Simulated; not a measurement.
**AlH3: field gradients as cell or settings change**

More tests of how the quadrupolar parameters of AlH3 respond to changes of cell, atoms or settings. The cell is an entry of the Crystallography Open Database (COD). Its positions were relaxed in an earlier run. Planned: a check of xc_grid; equal xy, yz and zx shear strains of -2 %, ions relaxed; a check of chi_scale with algorithm; z stretched by +3 %, ions relaxed.

Method: DFT, PBE, plane-wave PAW, default files, scalar-relativistic, as far as a step names no other.

1 further run of the same task is left out (set aside as unsound or not needed).

### 1 The starting structure

Symmetry: Pnnm, No. 58, orthorhombic system. The conventional cell has a = 5.381 Å, b = 7.356 Å, c = 5.775 Å, α = 90.00°, β = 90.00°, γ = 90.00°. Around Al (site symmetry 2/m) lie 6 H at 1.72 to 1.74 Å. Al (site symmetry m) has 6 H at 1.68 to 1.76 Å as nearest neighbours. H (site symmetry 2/m) has 2 Al at 1.68 Å as nearest neighbours. H (site symmetry 1) has 2 Al at 1.72 to 1.73 Å as nearest neighbours. H (site symmetry m) has 2 Al at 1.72 to 1.76 Å as nearest neighbours. H (site symmetry m) is surrounded by 2 Al at 1.70 to 1.74 Å.

Structure file:

```cif
data_structure
_symmetry_space_group_name_H-M 'Pnnm'
_symmetry_Int_Tables_number 58
_cell_length_a 5.3806
_cell_length_b 7.3555
_cell_length_c 5.7751
_cell_angle_alpha 90.000
_cell_angle_beta 90.000
_cell_angle_gamma 90.000
_cell_volume 228.56
loop_
_atom_site_label
_atom_site_type_symbol
_atom_site_symmetry_multiplicity
_atom_site_Wyckoff_symbol
_atom_site_fract_x
_atom_site_fract_y
_atom_site_fract_z
_atom_site_occupancy
Al1 Al 2 b 0.00000 0.00000 0.50000 1
Al2 Al 4 g 0.78891 0.08649 0.00000 1
H1 H 2 d 0.00000 0.50000 0.50000 1
H2 H 8 h 0.79656 0.08611 0.29877 1
H3 H 4 g 0.10091 0.13939 0.00000 1
H4 H 4 g 0.67875 0.30250 0.00000 1
```

The earlier run gave: gap on the mesh 3.27 eV, largest force 0.023 eV/Å, pressure 1.2 GPa.

Site by site (atoms counted from 1):

| site | atoms | first shell | V_zz (10²¹ V/m²) | η | C_Q (MHz) |
| --- | --- | --- | --- | --- | --- |
| Al1 | 1, 2 | 6 H at 1.72–1.74 Å | 0.95 | 0.06 | 3.36 (²⁷Al) |
| Al3 | 3, 4, 5, 6 | 6 H at 1.68–1.76 Å | -0.75 | 0.70 | -2.67 (²⁷Al) |
| H7 | 7, 8 | 2 Al at 1.68 Å, angle 180° | 1.70 | 0.00 | 0.118 (²H) |
| H9 | 9, 10, 11, 12, … | 2 Al at 1.72–1.73 Å, angle 134°; also 1 Al at 3.09 Å | 1.17 | 0.23 | 0.081 (²H) |
| H17 | 17, 18, 19, 20 | 2 Al at 1.72–1.76 Å, angle 97°; also 2 Al at 3.11 Å | -0.61 | 0.80 | -0.042 (²H) |
| H21 | 21, 22, 23, 24 | 2 Al at 1.70–1.74 Å, angle 167° | 1.48 | 0.02 | 0.102 (²H) |

C_Q = eQV_zz/h, which is 24.18 MHz for Q = 1 b and V_zz = 10²¹ V/m²; η = (V_xx − V_yy)/V_zz. Nuclear quadrupole moments: year-2017 set (Pyykkö).

### 2 Settings changed: basis.xc_grid = 1

File input.yaml:

```yaml
crystal:
  lattice:
    - [5.38062, 0.0, 0.0]
    - [0.0, 7.35553, 0.0]
    - [0.0, 0.0, 5.77509]
  atoms:
    - { symbol: Al, position: [0.0, 0.0, 0.5] }
    - { symbol: Al, position: [0.5, 0.5, 0.0] }
    - { symbol: Al, position: [0.7889083061, 0.0864860659, 0.0] }
    - { symbol: Al, position: [0.2110916939, 0.9135139341, 0.0] }
    - { symbol: Al, position: [0.2889083061, 0.4135139341, 0.5] }
    - { symbol: Al, position: [0.7110916939, 0.5864860659, 0.5] }
    - { symbol: H, position: [0.0, 0.5, 0.5] }
    - { symbol: H, position: [0.5, 0.0, 0.0] }
    - { symbol: H, position: [0.7965613289, 0.0861128075, 0.2987747659] }
    - { symbol: H, position: [0.2034386711, 0.9138871925, 0.2987747659] }
    - { symbol: H, position: [0.2965613289, 0.4138871925, 0.2012252341] }
    - { symbol: H, position: [0.7034386711, 0.5861128075, 0.2012252341] }
    - { symbol: H, position: [0.2034386711, 0.9138871925, 0.7012252341] }
    - { symbol: H, position: [0.7965613289, 0.0861128075, 0.7012252341] }
    - { symbol: H, position: [0.7034386711, 0.5861128075, 0.7987747659] }
    - { symbol: H, position: [0.2965613289, 0.4138871925, 0.7987747659] }
    - { symbol: H, position: [0.1009119588, 0.1393929536, 0.0] }
    - { symbol: H, position: [0.8990880412, 0.8606070464, 0.0] }
    - { symbol: H, position: [0.6009119588, 0.3606070464, 0.5] }
    - { symbol: H, position: [0.3990880412, 0.6393929536, 0.5] }
    - { symbol: H, position: [0.6787451005, 0.3024986582, 0.0] }
    - { symbol: H, position: [0.3212548995, 0.6975013418, 0.0] }
    - { symbol: H, position: [0.1787451005, 0.1975013418, 0.5] }
    - { symbol: H, position: [0.8212548995, 0.8024986582, 0.5] }
kpoints:
  mp_grid: { grid: [4, 3, 4] }
scf:
  occupations: { method: fermi_dirac, width: 0.02 }
hamiltonian:
  xc: pbe
  pseudopotentials: { kind: paw }
output:
  forces: true
  stress: true
  populations: true
  efg:
    quadrupole_moments_barn: { Al: 0.1466, H: 0.00285783 }
    contact_densities: true
basis:
  xc_grid: 1
```

Started as:

```
> dft run input.yaml --threads 1 --pin off --max-ram 3072MiB --backend cpu --events-out ev --progress --plain --runs-dir out
```

Log:

```text
Warning: RAYON_NUM_THREADS=1 ignored (pool sized by the plan → 1); use --threads N
Engine: dft, aarch64-unknown-linux-gnu
Pseudopotentials: kind: paw
Pseudopotential: Al, paw, valence charge 3, recommended cutoff 420 eV (normal), Al.paw
Pseudopotential: H, paw, valence charge 1, recommended cutoff 420 eV (normal), H.paw
Functional definition: PBE
  parameter kappa = 0.804
  parameter beta = 0.06672455060314922
  exchange = pbe_x(kappa = kappa, mu = beta*pi^2/3)
  correlation = pbe_c(beta = beta)
Crystal: 24 atoms, lattice volume = 228.563 Å³
Basis set: ecut = 420 eV, 4455 PW (Γ)
Bands: 42, of which v1, the nominal top of the filled ones, is band 18 counted from 1 (17 counted from 0)
Symmetry: 8 space group operations
Space group: Pnnm (ITA 58), of the structure as read, at distance tolerance 6.1e-5 Å
k-points: 18 of 48
Non-local potential: Al, projectors of the file, l = 0: 2, l = 1: 2, l = 2: 1
Non-local potential: H, projectors of the file, l = 0: 2, l = 1: 1
PAW form: soft (Blöchl's): semilocal exchange-correlation on the pseudo side does not see the compensation charge
PAW one-centre angular grid: Al, 110 points (default); XC on 64 Gauss nodes
PAW one-centre angular grid: H, 110 points (default); XC on 64 Gauss nodes
Initial density: superposition of atomic densities (neutral atoms: chi_scale 0, normalization atom), corrected by the library's trained network
Initial wavefunctions: pseudopotential atomic-orbital guess
Functional: x = pbe(κ = 0.804, μ = 0.2195149727645171), c = pbe(β = 0.06672455060314922)
SCF iter   1: F=—  HF=-3510.673842 eV  |F-HF|=—  |Δ(HF+E_count)|=         —  Δρ=3.06e-3  dr2=2.98e-2  ethr=1.77e-3  ⟨swp⟩=6.1  Hψ=3866  notcnv=0  defer=160
preconditioner: auto → Resta (q_TF=auto, 2.005 Å⁻¹)  ε∞=2.8  [insulator: Δε(μ)=3.267 eV  Ē_g=11.109 eV  σ=0.020 eV  W_gap=1.00  n_scr=28 (ndim 8)  ℏωp=14.7 eV  f_vac=0.005  D(μ)=0.00/eV (n_scr^D=0)  ε∞_Penn≈2.8]
SCF iter   2: F=—  HF=-3510.667712 eV  |F-HF|=—  |Δ(HF+E_count)|=   6.13e-3  Δρ=1.36e-3  dr2=6.14e-3  ethr=8.29e-5  ⟨swp⟩=2.1  Hψ=1037  notcnv=0  defer=313
SCF iter   3: F=—  HF=-3510.666907 eV  |F-HF|=—  |Δ(HF+E_count)|=   8.05e-4  Δρ=2.62e-4  dr2=1.45e-4  ethr=1.70e-5  ⟨swp⟩=2.4  Hψ=843  notcnv=0  defer=313
SCF iter   4: F=—  HF=-3510.667000 eV  |F-HF|=—  |Δ(HF+E_count)|=   9.29e-5  Δρ=5.09e-5  dr2=7.70e-6  ethr=4.01e-7  ⟨swp⟩=2.7  Hψ=780  notcnv=0  defer=313
SCF iter   5: F=—  HF=-3510.666973 eV  |F-HF|=—  |Δ(HF+E_count)|=   2.66e-5  Δρ=9.85e-6  dr2=4.02e-7  ethr=2.14e-8  ⟨swp⟩=2.3  Hψ=757  notcnv=0  defer=313
SCF iter   6: F=-3510.666974 eV  HF=-3510.666974 eV  |F-HF|=1.51e-8  |Δ(HF+E_count)|=   6.15e-7  Δρ=1.97e-6  dr2=1.14e-8  ethr=2.78e-10  ⟨swp⟩=13.3  Hψ=4940  notcnv=0
SCF 1 converged in 6 iterations: F = -3510.666974 eV  dr2 = 1.14e-8
SCF converged after 6 iterations
Free energy (F): -3510.666974 eV
Harris-Foulkes:  -3510.666974 eV  (|F-HF|=1.51e-8)
Internal energy: -3510.666974 eV  (E = F + TS)
E sigma→0 (E₀):  -3510.666974 eV
Fermi energy:    2.237278 eV
--- Per-component energies (eV) ---
  E_band       = -104.101400
  E_kinetic    = 398.834686
  E_local      = -387.517796  (includes V_loc(G=0)·N_el)
  E_nonlocal   = 85.548499
  E_hartree    = 110.327999
  E_xc         = -404.096821
  E_vxc        = -387.588751  (∫ρ·V_xc dr)
  E_paw        = -2813.801194  (= ΣΔE_a)
  E_vpaw       = -34.010501  (= ΣTr[D̂ρ^β])
  E_aug_tail   = -0.023494  (compensation charges beyond the density's cutoff)
  E_ewald      = -499.938853
  E_smearing   = -0.000000  (= −TS)
  E_closure    = -0.000000  (closes the sum)
  Σ components = -3510.666974   (vs F -3510.666974, Δ=0.00e0)
--- Forces (eV/Å), atoms counted from 1 ---
  atom   1  Al     0.00000000    -0.00000000     0.00000000
  atom   2  Al     0.00000000     0.00000000     0.00000000
  atom   3  Al    -0.00071019    -0.00979100     0.00000000
  atom   4  Al     0.00071019     0.00979100     0.00000000
  atom   5  Al    -0.00071019     0.00979100     0.00000000
  atom   6  Al     0.00071019    -0.00979100     0.00000000
  atom   7  H      0.00000000     0.00000000     0.00000000
  atom   8  H      0.00000000     0.00000000     0.00000000
  atom   9  H      0.00500894    -0.00357059     0.00672021
  atom  10  H     -0.00500894     0.00357059     0.00672021
  atom  11  H      0.00500894     0.00357059    -0.00672021
  atom  12  H     -0.00500894    -0.00357059    -0.00672021
  atom  13  H     -0.00500894     0.00357059    -0.00672021
  atom  14  H      0.00500894    -0.00357059    -0.00672021
  atom  15  H     -0.00500894    -0.00357059     0.00672021
  atom  16  H      0.00500894     0.00357059     0.00672021
  atom  17  H      0.00477647    -0.00606123     0.00000000
  atom  18  H     -0.00477647     0.00606123     0.00000000
  atom  19  H      0.00477647     0.00606123     0.00000000
  atom  20  H     -0.00477647    -0.00606123     0.00000000
  atom  21  H     -0.01233957     0.01994320     0.00000000
  atom  22  H      0.01233957    -0.01994320     0.00000000
  atom  23  H     -0.01233957    -0.01994320     0.00000000
  atom  24  H      0.01233957     0.01994320     0.00000000
  max |Σ_I F_I| component: 6.94e-18 eV/Å
--- Stress (GPa, compression-positive) ---
        1.538258       0.000000       0.000000
        0.000000       1.294380       0.000000
        0.000000       0.000000       0.853779
  P = ⅓ Tr σ = 1.2288 GPa (12.288 kbar)
--- PAW observables at the nuclei: V_zz in 10²¹ V/m², potentials from the cell's mean, atoms counted from 1 ---
  atom   1  Al V_zz =    +0.947682   η = 0.0637   by run symmetry: allowed   C_q = +3.3593 MHz
            electrostatic potential = -1222.440612 V   contact ρ = 10081.631483 e/Å³
  atom   2  Al V_zz =    +0.947682   η = 0.0637   by run symmetry: allowed   C_q = +3.3593 MHz
            electrostatic potential = -1222.440612 V   contact ρ = 10081.631483 e/Å³
  atom   3  Al V_zz =    -0.752634   η = 0.6988   by run symmetry: allowed   C_q = -2.6679 MHz
            electrostatic potential = -1222.737722 V   contact ρ = 10081.343040 e/Å³
  atom   4  Al V_zz =    -0.752634   η = 0.6988   by run symmetry: allowed   C_q = -2.6679 MHz
            electrostatic potential = -1222.737722 V   contact ρ = 10081.343040 e/Å³
  atom   5  Al V_zz =    -0.752634   η = 0.6988   by run symmetry: allowed   C_q = -2.6679 MHz
            electrostatic potential = -1222.737722 V   contact ρ = 10081.343040 e/Å³
  atom   6  Al V_zz =    -0.752634   η = 0.6988   by run symmetry: allowed   C_q = -2.6679 MHz
            electrostatic potential = -1222.737722 V   contact ρ = 10081.343040 e/Å³
  atom   7  H  V_zz =    +1.704287   η = 0.0021   by run symmetry: allowed   C_q = +0.1178 MHz
            electrostatic potential = -38.116472 V   contact ρ = 3.214125 e/Å³
  atom   8  H  V_zz =    +1.704287   η = 0.0021   by run symmetry: allowed   C_q = +0.1178 MHz
            electrostatic potential = -38.116472 V   contact ρ = 3.214125 e/Å³
  atom   9  H  V_zz =    +1.168887   η = 0.2342   by run symmetry: allowed   C_q = +0.0808 MHz
            electrostatic potential = -37.990473 V   contact ρ = 3.093563 e/Å³
  atom  10  H  V_zz =    +1.168887   η = 0.2342   by run symmetry: allowed   C_q = +0.0808 MHz
            electrostatic potential = -37.990473 V   contact ρ = 3.093563 e/Å³
  atom  11  H  V_zz =    +1.168887   η = 0.2342   by run symmetry: allowed   C_q = +0.0808 MHz
            electrostatic potential = -37.990473 V   contact ρ = 3.093563 e/Å³
  atom  12  H  V_zz =    +1.168887   η = 0.2342   by run symmetry: allowed   C_q = +0.0808 MHz
            electrostatic potential = -37.990473 V   contact ρ = 3.093563 e/Å³
  atom  13  H  V_zz =    +1.168887   η = 0.2342   by run symmetry: allowed   C_q = +0.0808 MHz
            electrostatic potential = -37.990473 V   contact ρ = 3.093563 e/Å³
  atom  14  H  V_zz =    +1.168887   η = 0.2342   by run symmetry: allowed   C_q = +0.0808 MHz
            electrostatic potential = -37.990473 V   contact ρ = 3.093563 e/Å³
  atom  15  H  V_zz =    +1.168887   η = 0.2342   by run symmetry: allowed   C_q = +0.0808 MHz
            electrostatic potential = -37.990473 V   contact ρ = 3.093563 e/Å³
  atom  16  H  V_zz =    +1.168887   η = 0.2342   by run symmetry: allowed   C_q = +0.0808 MHz
            electrostatic potential = -37.990473 V   contact ρ = 3.093563 e/Å³
  atom  17  H  V_zz =    -0.606492   η = 0.7987   by run symmetry: allowed   C_q = -0.0419 MHz
            electrostatic potential = -38.067352 V   contact ρ = 3.028923 e/Å³
  atom  18  H  V_zz =    -0.606492   η = 0.7987   by run symmetry: allowed   C_q = -0.0419 MHz
            electrostatic potential = -38.067352 V   contact ρ = 3.028923 e/Å³
  atom  19  H  V_zz =    -0.606492   η = 0.7987   by run symmetry: allowed   C_q = -0.0419 MHz
            electrostatic potential = -38.067352 V   contact ρ = 3.028923 e/Å³
  atom  20  H  V_zz =    -0.606492   η = 0.7987   by run symmetry: allowed   C_q = -0.0419 MHz
            electrostatic potential = -38.067352 V   contact ρ = 3.028923 e/Å³
  atom  21  H  V_zz =    +1.475812   η = 0.0212   by run symmetry: allowed   C_q = +0.1020 MHz
            electrostatic potential = -38.125194 V   contact ρ = 3.131857 e/Å³
  atom  22  H  V_zz =    +1.475812   η = 0.0212   by run symmetry: allowed   C_q = +0.1020 MHz
            electrostatic potential = -38.125194 V   contact ρ = 3.131857 e/Å³
  atom  23  H  V_zz =    +1.475812   η = 0.0212   by run symmetry: allowed   C_q = +0.1020 MHz
            electrostatic potential = -38.125194 V   contact ρ = 3.131857 e/Å³
  atom  24  H  V_zz =    +1.475812   η = 0.0212   by run symmetry: allowed   C_q = +0.1020 MHz
            electrostatic potential = -38.125194 V   contact ρ = 3.131857 e/Å³
--- Band table (eV; the first three rows and the last of 18) ---
  k-point 0: bands = ["-8.1568", "-6.9287", "-4.7855", "-4.6647", "-4.1584", "-3.5519", "-3.1933", "-2.9335", "-2.6775", "-2.5562", "-2.1821", "-1.9403", "-1.1091", "-1.0859", "-1.0422", "-0.9985", "-0.7150", "0.1065", "4.2323", "4.2506", "4.8612", "5.9485", "5.9657", "6.1587", "6.3733", "6.5564", "7.2754", "8.3812", "8.3896", "8.4330", "8.5073", "8.5934", "8.6466", "10.0193", "10.1443", "10.3289", "10.5176", "10.6896", "11.2110", "11.2214", "11.2486", "11.3616"]
  k-point 1: bands = ["-7.9211", "-6.8168", "-5.6771", "-4.5436", "-4.4740", "-4.0219", "-2.9723", "-2.6037", "-2.5305", "-2.2707", "-1.9325", "-1.6309", "-1.5702", "-1.1207", "-0.9842", "-0.8252", "-0.3694", "0.0511", "4.4136", "4.6742", "4.7751", "5.1417", "5.7099", "6.7032", "6.8830", "7.2786", "7.3199", "7.7996", "7.8623", "8.0370", "8.6042", "8.8608", "8.8677", "9.1995", "9.4169", "9.7418", "10.1249", "10.4574", "10.7082", "10.7442", "11.2329", "11.2980"]
  k-point 2: bands = ["-7.2689", "-7.2689", "-5.6372", "-5.6372", "-4.0359", "-4.0359", "-2.8187", "-2.8187", "-2.7441", "-2.7441", "-1.3908", "-1.3908", "-1.0400", "-1.0400", "-0.5276", "-0.5276", "-0.4288", "-0.4288", "4.3071", "4.3071", "5.6997", "5.6997", "5.8884", "5.8884", "6.9178", "6.9178", "7.2782", "7.2782", "7.9727", "7.9727", "8.5960", "8.5960", "9.0002", "9.0002", "9.7452", "9.7452", "9.8133", "9.8133", "10.3663", "10.3663", "12.0677", "12.0677"]
  k-point 17: bands = ["-6.5153", "-6.5153", "-5.9876", "-5.9876", "-5.1032", "-5.1032", "-3.3873", "-3.3873", "-2.3011", "-2.3011", "-1.7849", "-1.7849", "-0.5353", "-0.5353", "-0.3322", "-0.3322", "0.4498", "0.4498", "4.5696", "4.5696", "5.7517", "5.7517", "6.3900", "6.3900", "6.8631", "6.8631", "6.9092", "6.9092", "7.9797", "7.9797", "8.1190", "8.1190", "8.5746", "8.5746", "9.5991", "9.5991", "10.5351", "10.5351", "11.1112", "11.1112", "11.3878", "11.3878"]
--- Löwdin populations: 24 sites ---
  site symbol       q [e]
     0     Al      2.2371
     1     Al      2.2371
     2     Al      2.2815
     3     Al      2.2815
     4     Al      2.2815
     5     Al      2.2815
     6      H      1.2674
     7      H      1.2674
     8      H      1.2148
     9      H      1.2148
    10      H      1.2148
    11      H      1.2148
    12      H      1.2148
    13      H      1.2148
    14      H      1.2148
    15      H      1.2148
    16      H      1.1796
    17      H      1.1796
    18      H      1.1796
    19      H      1.1796
    20      H      1.2512
    21      H      1.2512
    22      H      1.2512
    23      H      1.2512
  spilling = 0.011759 (of n_electrons = 36.000000)
```

It took 15 s on 1 thread of an Arm CPU, shared host; peak memory 0.47 GiB.

The run ends with gap on the mesh 3.27 eV, largest force 0.023 eV/Å, pressure 1.2 GPa.

What changed since step 1 (V_zz in 10²¹ V/m²):

```csv
site,atoms,"V_zz, PBE relaxed","V_zz, xc_grid 1","η, PBE relaxed","η, xc_grid 1"
Al1,"1, 2",0.95,0.95,0.06,0.06
Al3,"3, 4, 5, …",-0.75,-0.75,0.70,0.70
H7,"7, 8",1.70,1.70,0.00,0.00
H9,"9, 10, 11, …",1.17,1.17,0.23,0.23
H17,"17, 18, 19, …",-0.61,-0.61,0.80,0.80
H21,"21, 22, 23, …",1.48,1.48,0.02,0.02
```

The sizes of the gradients above 0.15 moved by less than 0.1 % at any site. The free energy stayed within 0.1 meV/atom.

(Part 1 of 4 ends here.)
